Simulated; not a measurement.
# Al2O3 (Corundum): a point defect seen from the nuclei (Sr on an Al site), part 3 of 3

Wanted: the field gradients around Sr on an Al site in Al2O3 (Corundum), cell charge 0, before and after the neighbours move. The cell is a supercell built from a refined structure from the COD. Planned: a single point, then a relaxation, then r2SCAN.

DFT, PBE, plane-wave PAW, default files, scalar-relativistic, as far as a step names no other.

## 4. R2SCAN at the relaxed positions

Contents of input.yaml:

```yaml
crystal:
  lattice:
    - [-4.7605, -2.7484759565, 4.3318666667]
    - [4.7605, -2.7484759565, 4.3318666667]
    - [0.0, 5.4969519129, 4.3318666667]
  atoms:
    - { symbol: Sr, position: [0.3930877033, 0.3930877033, 0.3930877033], spin: 1.0 }
    - { symbol: Al, position: [0.8527251478, 0.8549256779, 0.3497270629] }
    - { symbol: Al, position: [0.8549256779, 0.3497270629, 0.8527251478] }
    - { symbol: Al, position: [0.3497270629, 0.8527251478, 0.8549256779] }
    - { symbol: Al, position: [0.1599360597, 0.1599360597, 0.1599360597] }
    - { symbol: Al, position: [0.6539567375, 0.6551408238, 0.1373163609] }
    - { symbol: Al, position: [0.6551408238, 0.1373163609, 0.6539567375] }
    - { symbol: Al, position: [0.1373163609, 0.6539567375, 0.6551408238] }
    - { symbol: Al, position: [0.6474161804, 0.6474161804, 0.6474161804] }
    - { symbol: Al, position: [0.1451601359, 0.1426314496, 0.6514142572] }
    - { symbol: Al, position: [0.1426314496, 0.6514142572, 0.1451601359] }
    - { symbol: Al, position: [0.6514142572, 0.1451601359, 0.1426314496] }
    - { symbol: Al, position: [0.8506865324, 0.8506865324, 0.8506865324] }
    - { symbol: Al, position: [0.3479948081, 0.353090661, 0.8601275951] }
    - { symbol: Al, position: [0.353090661, 0.8601275951, 0.3479948081] }
    - { symbol: Al, position: [0.8601275951, 0.3479948081, 0.353090661] }
    - { symbol: O, position: [0.5877698333, 0.3999506394, 0.7376190617] }
    - { symbol: O, position: [0.0940400559, 0.9002133428, 0.7501195392] }
    - { symbol: O, position: [0.0872450041, 0.4095365715, 0.2408644321] }
    - { symbol: O, position: [0.6032164117, 0.9046251992, 0.2474864132] }
    - { symbol: O, position: [0.7376190617, 0.5877698333, 0.3999506394] }
    - { symbol: O, position: [0.2408644321, 0.0872450041, 0.4095365715] }
    - { symbol: O, position: [0.2474864132, 0.6032164117, 0.9046251992] }
    - { symbol: O, position: [0.7501195392, 0.0940400559, 0.9002133428] }
    - { symbol: O, position: [0.3999506394, 0.7376190617, 0.5877698333] }
    - { symbol: O, position: [0.9046251992, 0.2474864132, 0.6032164117] }
    - { symbol: O, position: [0.9002133428, 0.7501195392, 0.0940400559] }
    - { symbol: O, position: [0.4095365715, 0.2408644321, 0.0872450041] }
    - { symbol: O, position: [0.401982529, 0.6470638201, 0.2055290644] }
    - { symbol: O, position: [0.9153860651, 0.0908344697, 0.2389715548] }
    - { symbol: O, position: [0.8945555883, 0.5961563822, 0.7548785597] }
    - { symbol: O, position: [0.4028288944, 0.0931066176, 0.7406827571] }
    - { symbol: O, position: [0.2055290644, 0.401982529, 0.6470638201] }
    - { symbol: O, position: [0.7548785597, 0.8945555883, 0.5961563822] }
    - { symbol: O, position: [0.7406827571, 0.4028288944, 0.0931066176] }
    - { symbol: O, position: [0.2389715548, 0.9153860651, 0.0908344697] }
    - { symbol: O, position: [0.6470638201, 0.2055290644, 0.401982529] }
    - { symbol: O, position: [0.0931066176, 0.7406827571, 0.4028288944] }
    - { symbol: O, position: [0.0908344697, 0.2389715548, 0.9153860651] }
    - { symbol: O, position: [0.5961563822, 0.7548785597, 0.8945555883] }
magnetization:
  spin_polarized: true
kpoints:
  mp_grid: { grid: [3, 3, 3] }
scf:
  occupations: { method: fermi_dirac, width: 0.01 }
hamiltonian:
  xc: r2scan
  pseudopotentials: { kind: paw }
output:
  forces: true
  stress: true
  populations: true
  efg:
    quadrupole_moments_barn: { Sr: 0.305, Al: 0.1466, O: -0.02558 }
    contact_densities: true
```

Run with:

```console
$ dft run input.yaml --threads 1 --pin off --max-ram 3072MiB --backend cpu --events-out ev --progress --plain --runs-dir out
```

What it wrote:

```text
Warning: RAYON_NUM_THREADS=1 ignored (pool sized by the plan → 1); use --threads N
Sr: output.efg is read without spin–orbit coupling, which moves field gradients at and beside such atoms by some per cent and up to a factor of two; PAW files take it under magnetization.noncollinear and magnetization.spin_orbit
Engine: dft, x86_64-unknown-linux-gnu
Pseudopotentials: kind: paw
Pseudopotential: Sr, paw, valence charge 10, recommended cutoff 500 eV (meta_gga), Sr.paw
Pseudopotential: Al, paw, valence charge 3, recommended cutoff 500 eV (meta_gga), Al.paw
Pseudopotential: O, paw, valence charge 6, recommended cutoff 500 eV (meta_gga), O.paw
Functional definition: r2SCAN
  parameter k0 = 0.174
  parameter k1 = 0.065
  parameter a1 = 4.9479
  exchange = r2scan_x(k0 = k0, k1 = k1, a1 = a1)
  correlation = r2scan_c
Crystal: 40 atoms, lattice volume = 340.072 Å³
Basis set: ecut = 500 eV, 8679 PW (Γ), exchange–correlation on 216×216×216 points (64 copies of the dense FFT grid, shifted against one another)
Bands: 140, of which v1, the nominal top of the filled ones, is band 100 counted from 1 (99 counted from 0)
Symmetry: 3 space group operations
Space group: R3 (ITA 146), of the structure as read, at distance tolerance 7.0e-5 Å
Magnetic group: BNS 146.10 (UNI 1240), of the structure as read, at distance tolerance 7.0e-5 Å
k-points: 6 of 27 (time reversal used)
Non-local potential: Sr, projectors of the file, l = 0: 3, l = 1: 2, l = 2: 2
Non-local potential: Al, projectors of the file, l = 0: 2, l = 1: 2, l = 2: 1
Non-local potential: O, projectors of the file, l = 0: 2, l = 1: 2, l = 2: 1
PAW form: soft (Blöchl's): semilocal exchange-correlation on the pseudo side does not see the compensation charge
PAW frozen core: Sr, regenerated for the run's functional (the file was generated under x = pbe(κ = 0.804, μ = 0.2195149727645171), c = pbe(β = 0.06672455060314922))
PAW frozen core: Al, regenerated for the run's functional (the file was generated under x = pbe(κ = 0.804, μ = 0.2195149727645171), c = pbe(β = 0.06672455060314922))
PAW frozen core: O, regenerated for the run's functional (the file was generated under x = pbe(κ = 0.804, μ = 0.2195149727645171), c = pbe(β = 0.06672455060314922))
PAW one-centre angular grid: Sr, 302 points (default); XC on 160 Gauss nodes
PAW one-centre angular grid: Al, 302 points (default); XC on 160 Gauss nodes
PAW one-centre angular grid: O, 302 points (default); XC on 160 Gauss nodes
Initial density: superposition of atomic densities (chi_scale 0.1, normalization cell, long waves kept (reshape's long-wave potential 0.22 eV rms))
Starting moments: Σ|m| = 1 μB on 1 of 40 sites
Initial wavefunctions: pseudopotential atomic-orbital guess
Functional: x = r2scan, c = r2scan; τ floored in thin density (d = 2e-4 eV/Å³)
SCF iter   1: F=—  HF=-25380.649209 eV  |F-HF|=—  |Δ(HF+E_count)|=         —  Δρ=6.34e-2 (↑5.98e-2 ↓6.34e-2)  dr2=5.86e1  dr2_τ=1.80e0  dr2_m=2.68e-1  M=0.115 μB ∫|m|=0.197 μB  β_m=0.30  ethr=3.10e-3  ⟨swp⟩=8.0  Hψ=8657  notcnv=0  defer=210
preconditioner: auto → Kerker (q_TF=auto, 2.495 Å⁻¹)  [metal: Δε(μ)=0.019 eV  Ē_g=19.393 eV  σ=0.010 eV  W_gap=0.38  n_scr=86 (ndim 8)  ℏωp=28.3 eV  f_vac=0.000  D(μ)=34.07/eV (n_scr^D=436)]
spin=Collinear: Kerker preconditioning applied to the charge; magnetization (m = ρ↑ − ρ↓) channel mixes plain (no charge-response kernel on spin).
SCF iter   2: F=—  HF=-25374.993416 eV  |F-HF|=—  |Δ(HF+E_count)|=    5.66e0  Δρ=3.98e-2 (↑3.73e-2 ↓3.98e-2)  dr2=2.88e1  dr2_τ=1.46e-1  dr2_m=1.42e-1  M=0.315 μB ∫|m|=0.355 μB  β_m=0.30  ethr=3.10e-3  ⟨swp⟩=2.0  Hψ=3194  notcnv=0  defer=406  κ⁻¹=1.0e0(r=1)
SCF iter   3: F=—  HF=-25371.518320 eV  |F-HF|=—  |Δ(HF+E_count)|=    3.48e0  Δρ=2.17e-2 (↑1.85e-2 ↓2.17e-2)  dr2=8.32e0  dr2_τ=1.30e-1  dr2_m=1.08e-1  M=0.657 μB ∫|m|=0.663 μB  β_m=0.30  ethr=3.10e-3  ⟨swp⟩=3.6  Hψ=2634  notcnv=0  defer=406  κ⁻¹=1.2e-2(r=2)
[... 8 lines left out ...]
[... 79 lines left out ...]
  atom  22  O  V_zz =    -4.808844   η = 0.7880   by run symmetry: allowed   C_q = +2.9744 MHz
            electrostatic potential = -626.611332 V   contact ρ = 2149.003895 e/Å³   contact ρ_s (e/Å³): all electrons +0.011740, valence +0.036798
  atom  23  O  V_zz =    -3.405915   η = 0.4551   by run symmetry: allowed   C_q = +2.1066 MHz
            electrostatic potential = -626.285281 V   contact ρ = 2149.153621 e/Å³   contact ρ_s (e/Å³): all electrons -0.018547, valence -0.008392
  atom  24  O  V_zz =    -4.149243   η = 0.5604   by run symmetry: allowed   C_q = +2.5664 MHz
            electrostatic potential = -625.920589 V   contact ρ = 2148.924351 e/Å³   contact ρ_s (e/Å³): all electrons -0.002231, valence +0.004796
  atom  25  O  V_zz =    -2.851278   η = 0.4889   by run symmetry: allowed   C_q = +1.7636 MHz
            electrostatic potential = -625.893549 V   contact ρ = 2149.362752 e/Å³   contact ρ_s (e/Å³): all electrons +0.001523, valence +0.008972
  atom  26  O  V_zz =    -3.405915   η = 0.4551   by run symmetry: allowed   C_q = +2.1066 MHz
            electrostatic potential = -626.285281 V   contact ρ = 2149.153621 e/Å³   contact ρ_s (e/Å³): all electrons -0.018547, valence -0.008392
  atom  27  O  V_zz =    -4.149243   η = 0.5604   by run symmetry: allowed   C_q = +2.5664 MHz
            electrostatic potential = -625.920589 V   contact ρ = 2148.924351 e/Å³   contact ρ_s (e/Å³): all electrons -0.002231, valence +0.004796
  atom  28  O  V_zz =    -4.808844   η = 0.7880   by run symmetry: allowed   C_q = +2.9744 MHz
            electrostatic potential = -626.611332 V   contact ρ = 2149.003895 e/Å³   contact ρ_s (e/Å³): all electrons +0.011740, valence +0.036798
  atom  29  O  V_zz =    +3.276308   η = 0.5448   by run symmetry: allowed   C_q = -2.0265 MHz
            electrostatic potential = -626.522401 V   contact ρ = 2150.442579 e/Å³   contact ρ_s (e/Å³): all electrons +0.176470, valence +0.463759
  atom  30  O  V_zz =    -3.040745   η = 0.2711   by run symmetry: allowed   C_q = +1.8808 MHz
            electrostatic potential = -626.255208 V   contact ρ = 2150.208541 e/Å³   contact ρ_s (e/Å³): all electrons +0.128013, valence +0.381367
  atom  31  O  V_zz =    +3.704540   η = 0.7655   by run symmetry: allowed   C_q = -2.2913 MHz
            electrostatic potential = -626.060965 V   contact ρ = 2149.019454 e/Å³   contact ρ_s (e/Å³): all electrons -0.001898, valence +0.006214
  atom  32  O  V_zz =    -4.291579   η = 0.4552   by run symmetry: allowed   C_q = +2.6544 MHz
            electrostatic potential = -626.051834 V   contact ρ = 2149.213244 e/Å³   contact ρ_s (e/Å³): all electrons -0.007928, valence +0.001090
  atom  33  O  V_zz =    +3.276308   η = 0.5448   by run symmetry: allowed   C_q = -2.0265 MHz
            electrostatic potential = -626.522401 V   contact ρ = 2150.442579 e/Å³   contact ρ_s (e/Å³): all electrons +0.176470, valence +0.463759
  atom  34  O  V_zz =    +3.704540   η = 0.7655   by run symmetry: allowed   C_q = -2.2913 MHz
            electrostatic potential = -626.060965 V   contact ρ = 2149.019454 e/Å³   contact ρ_s (e/Å³): all electrons -0.001898, valence +0.006214
  atom  35  O  V_zz =    -4.291579   η = 0.4552   by run symmetry: allowed   C_q = +2.6544 MHz
            electrostatic potential = -626.051834 V   contact ρ = 2149.213244 e/Å³   contact ρ_s (e/Å³): all electrons -0.007928, valence +0.001090
  atom  36  O  V_zz =    -3.040745   η = 0.2711   by run symmetry: allowed   C_q = +1.8808 MHz
            electrostatic potential = -626.255208 V   contact ρ = 2150.208541 e/Å³   contact ρ_s (e/Å³): all electrons +0.128013, valence +0.381367
  atom  37  O  V_zz =    +3.276308   η = 0.5448   by run symmetry: allowed   C_q = -2.0265 MHz
            electrostatic potential = -626.522401 V   contact ρ = 2150.442579 e/Å³   contact ρ_s (e/Å³): all electrons +0.176470, valence +0.463759
  atom  38  O  V_zz =    -4.291579   η = 0.4552   by run symmetry: allowed   C_q = +2.6544 MHz
            electrostatic potential = -626.051834 V   contact ρ = 2149.213244 e/Å³   contact ρ_s (e/Å³): all electrons -0.007928, valence +0.001090
  atom  39  O  V_zz =    -3.040745   η = 0.2711   by run symmetry: allowed   C_q = +1.8808 MHz
            electrostatic potential = -626.255208 V   contact ρ = 2150.208541 e/Å³   contact ρ_s (e/Å³): all electrons +0.128013, valence +0.381367
  atom  40  O  V_zz =    +3.704540   η = 0.7655   by run symmetry: allowed   C_q = -2.2913 MHz
            electrostatic potential = -626.060965 V   contact ρ = 2149.019454 e/Å³   contact ρ_s (e/Å³): all electrons -0.001898, valence +0.006214
--- Band table (eV; the first three rows and the last of 12) ---
[... 4 lines left out ...]
--- Löwdin populations: 40 sites ---
  site symbol       q [e]    m [muB]
[... 40 lines left out ...]
  spilling = 0.008916 (of n_electrons = 199.000000)
```

It took 2.4 min on 1 thread of Intel Xeon 6975P-C (Granite Rapids), shared host; peak memory 1.6 GiB.

The run ends with no gap over 0.1 eV on the mesh, largest force 0.159 eV/Å, pressure 11.9 GPa, net moment 1.00 μB.

What changed since step 3 (V_zz in 10²¹ V/m²; 11 of 16 rows, with the four largest changes of size):

```
site       atoms  V_zz, PBE relaxed  V_zz, r2SCAN  η, PBE relaxed  η, r2SCAN  m, PBE relaxed (μB)  m, r2SCAN (μB)
  Sr           1               6.93          7.05            0.00       0.00                 0.03            0.03
 O29  29, 33, 37               3.28          3.28            0.54       0.54                 0.13            0.14
 O19  19, 22, 28              -4.75         -4.81            0.79       0.79                 0.01            0.01
 O17  17, 21, 25              -2.87         -2.85            0.50       0.49                 0.00            0.00
Al10  10, 11, 12              -0.74         -0.74            0.81       0.81                 0.00            0.00
 Al5           5              -0.29         -0.29            0.00       0.00                 0.00            0.00
 Al6     6, 7, 8              -1.26         -1.25            0.43       0.42                 0.00            0.00
 O32  32, 35, 38              -4.27         -4.29            0.46       0.46                 0.01            0.00
Al14  14, 15, 16              -2.76         -2.73            0.31       0.31                 0.00            0.00
 Al9           9              -0.17         -0.15            0.00       0.00                 0.00            0.00
 O31  31, 34, 40               3.68          3.70            0.78       0.77                 0.00            0.00
```

The sizes of the gradients above 0.15 moved by 0.7 % in the median, 15 % at the site that moves most (small gradients counted from 0.15; Al9, -0.17 to -0.15). The cutoff follows the datasets, from 420 to 500 eV.

## 5. Results

This closing draws on all 3 parts.

| quantity | value |
| --- | --- |
| state (step 3) | no gap over 0.1 eV on the mesh, largest force 0.017 eV/Å, pressure 18.8 GPa, net moment 1.00 μB |
| V_zz by site, step 3 (10²¹ V/m²) | Sr 6.93, O29 3.28, O19 -4.75, O17 -2.87, Al10 -0.74, Al5 -0.29, Al6 -1.26, O32 -4.27, … |
| largest C_Q in size, step 3 | 51.1 MHz, ⁸⁷Sr at Sr |
| step 3 (ions relaxed) against step 2 | 25 % in the median, over a factor of two at the site that moves most (small gradients counted from 0.15; Al14, 0.68 to -2.76), with a change of sign at Sr, O29, Al5 and others |
| step 4 (r2SCAN) against step 3 | 0.7 % in the median, 15 % at the site that moves most (small gradients counted from 0.15; Al9, -0.17 to -0.15) |

What this shows: The largest gradient sits at Sr (6 O at 2.13–2.45 Å). The cell carries 1 unpaired electron. The relaxation kept the symmetry R3, so a distorted place of lower energy may have been missed. With states at the Fermi level, this mesh doesn't settle the gradients near the defect. Moves of at most 0.53 Å on relaxation changed gradients by over a factor of two in size at the worst site (25 % in the median) (gradients over 0.15 counted), so at some sites the starting positions were a poor guide. Going from PBE relaxed to r2SCAN moves the gradients by up to 15 % at the worst site (0.7 % in the median). The defect repeats with the cell of 40 atoms, so it feels its images: sites between two images don't show the values beside a lone defect, and zeros or small values of η there can come from the images' arrangement. Al and O carry a gradient in the pure host already, so the values there aren't the defect's effect alone. The relaxation keeps the site symmetry 3 of the start, so the impurity can move only along its axis; a distortion that would localise the carrier isn't explored. The defect cell has no gap above 0.1 eV on its mesh, so the values hang on the smearing and the k-mesh. The cell keeps the host's lattice, where the PBE pressure is 19 GPa. The program warns that gradients near heavy atoms lack spin–orbit coupling.
